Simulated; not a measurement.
# Ionisation energy and size from La to Gd

How do ionisation energy and radius run along this set of elements? Each needs two runs, the species and its ion; the difference of their energies is the Δ-SCF value.

Program: a radial shooting solver on a logarithmic mesh, Libxc functionals. Level of theory: scalar-relativistic Kohn-Sham, LDA (Slater exchange, Perdew-Wang correlation), spin-polarised, spherical densities, point nucleus; open shells are filled with parallel spins first. These are calculated values, not measurements, unless marked.

## Step 1: The system

- species: La, Ce, Pr, Nd, Pm, Sm, Eu, Gd
- runs: 16, each species and its next ion

## Step 2: La, [Xe] 5d1 6s2

The run's settings:

```text
Z 57
configuration [Xe] 5d1 6s2
relativity scalar-relativistic
functional lda,pw
spin polarised
nucleus point
c 137.035999084
```

## Step 3: La⁺, [Xe] 5d2

The run's settings:

```text
Z 57
configuration [Xe] 5d2
relativity scalar-relativistic
functional lda,pw
spin polarised
nucleus point
c 137.035999084
```

## Step 4: Ce, [Xe] 4f1 5d1 6s2

The run's settings:

```text
Z 58
configuration [Xe] 4f1 5d1 6s2
relativity scalar-relativistic
functional lda,pw
spin polarised
nucleus point
c 137.035999084
```

## Step 5: Ce⁺, [Xe] 4f1 5d2

The run's settings:

```text
Z 58
configuration [Xe] 4f1 5d2
relativity scalar-relativistic
functional lda,pw
spin polarised
nucleus point
c 137.035999084
```

## Step 6: Pr, [Xe] 4f3 6s2

The run's settings:

```text
Z 59
configuration [Xe] 4f3 6s2
relativity scalar-relativistic
functional lda,pw
spin polarised
nucleus point
c 137.035999084
```

## Step 7: Pr⁺, [Xe] 4f3 6s1

The run's settings:

```text
Z 59
configuration [Xe] 4f3 6s1
relativity scalar-relativistic
functional lda,pw
spin polarised
nucleus point
c 137.035999084
```

## Step 8: Nd, [Xe] 4f4 6s2

The run's settings:

```text
Z 60
configuration [Xe] 4f4 6s2
relativity scalar-relativistic
functional lda,pw
spin polarised
nucleus point
c 137.035999084
```

## Step 9: Nd⁺, [Xe] 4f4 6s1

The run's settings:

```text
Z 60
configuration [Xe] 4f4 6s1
relativity scalar-relativistic
functional lda,pw
spin polarised
nucleus point
c 137.035999084
```

## Step 10: Pm, [Xe] 4f5 6s2

The run's settings:

```text
Z 61
configuration [Xe] 4f5 6s2
relativity scalar-relativistic
functional lda,pw
spin polarised
nucleus point
c 137.035999084
```

## Step 11: Pm⁺, [Xe] 4f5 6s1

The run's settings:

```text
Z 61
configuration [Xe] 4f5 6s1
relativity scalar-relativistic
functional lda,pw
spin polarised
nucleus point
c 137.035999084
```

## Step 12: Sm, [Xe] 4f6 6s2

The run's settings:

```text
Z 62
configuration [Xe] 4f6 6s2
relativity scalar-relativistic
functional lda,pw
spin polarised
nucleus point
c 137.035999084
```

## Step 13: Sm⁺, [Xe] 4f6 6s1

The run's settings:

```text
Z 62
configuration [Xe] 4f6 6s1
relativity scalar-relativistic
functional lda,pw
spin polarised
nucleus point
c 137.035999084
```

## Step 14: Eu, [Xe] 4f7 6s2

The run's settings:

```text
Z 63
configuration [Xe] 4f7 6s2
relativity scalar-relativistic
functional lda,pw
spin polarised
nucleus point
c 137.035999084
```

## Step 15: Eu⁺, [Xe] 4f7 6s1

The run's settings:

```text
Z 63
configuration [Xe] 4f7 6s1
relativity scalar-relativistic
functional lda,pw
spin polarised
nucleus point
c 137.035999084
```

## Step 16: Gd, [Xe] 4f7 5d1 6s2

The run's settings:

```text
Z 64
configuration [Xe] 4f7 5d1 6s2
relativity scalar-relativistic
functional lda,pw
spin polarised
nucleus point
c 137.035999084
```

## Step 17: Gd⁺, [Xe] 4f7 5d1 6s1

The run's settings:

```text
Z 64
configuration [Xe] 4f7 5d1 6s1
relativity scalar-relativistic
functional lda,pw
spin polarised
nucleus point
c 137.035999084
```

What does the calculation give? Wanted: for each run, species; configuration; Δ-SCF; NIST; −ε(HOMO); its level; widest level; its <r>.

**Answer**, as computed:

| species | configuration | Δ-SCF (eV) | NIST (eV) | −ε(HOMO) (eV) | its level | widest level | its <r> (bohr) |
| --- | --- | --- | --- | --- | --- | --- | --- |
| La | [Xe] 5d1 6s2 | 5.934 | 5.577 (exp.) | 3.391 | 5d | 6s | 4.43 |
| Ce | [Xe] 4f1 5d1 6s2 | 6.063 | 5.539 (exp.) | 3.419 | 5d | 6s | 4.37 |
| Pr | [Xe] 4f3 6s2 | 5.625 | 5.470 (semi-emp.) | 1.999 | 4f | 6s | 4.49 |
| Nd | [Xe] 4f4 6s2 | 5.677 | 5.525 (exp.) | 2.704 | 4f | 6s | 4.44 |
| Pm | [Xe] 4f5 6s2 | 5.729 | 5.582 (exp.) | 3.302 | 4f | 6s | 4.39 |
| Sm | [Xe] 4f6 6s2 | 5.780 | 5.644 (exp.) | 3.572 | 6s | 6s | 4.35 |
| Eu | [Xe] 4f7 6s2 | 5.831 | 5.670 (exp.) | 3.600 | 6s | 6s | 4.30 |
| Gd | [Xe] 4f7 5d1 6s2 | 6.256 | 6.150 (exp.) | 3.098 | 5d | 6s | 4.07 |

Reference values: NIST Atomic Spectra Database (exp. measured, semi-emp. semi-empirical, theory a theoretical value adopted there). By these runs, which need not match the measured order, Gd holds its electron most tightly (6.256 eV) and Pr least (5.625 eV); the widest outer orbital is the 6s of Pr. The Δ-SCF values miss the measured or semi-empirical entries by +3.9 % in the signed mean; the largest miss is +9.5 % (Ce). For La, Ce, Pr, Nd, Pm, Gd the highest level isn't the widest one, so −ε(HOMO) and <r> belong to different orbitals, and Δ-SCF follows the ion's typed configuration. Open shells are spherical and high-spin; term and fine-structure splittings are not resolved. Spin-orbit splitting is averaged out at the scalar-relativistic level.

**Sources of the measured values.**

NIST Atomic Spectra Database reports: ionisation energy of La 5.5769 ± 0.0006 eV; ionisation energy of Ce 5.5386 eV; ionisation energy of Nd 5.525 ± 0.0006 eV; ionisation energy of Pm 5.58187 eV; ionisation energy of Sm 5.64372 eV; ionisation energy of Eu 5.67038 eV; ionisation energy of Gd 6.1498 eV.

Time and hardware: 16 timed runs behind this needed 0.31 to 0.39 s of wall time each (median 0.35 s), on one thread (processor not recorded).
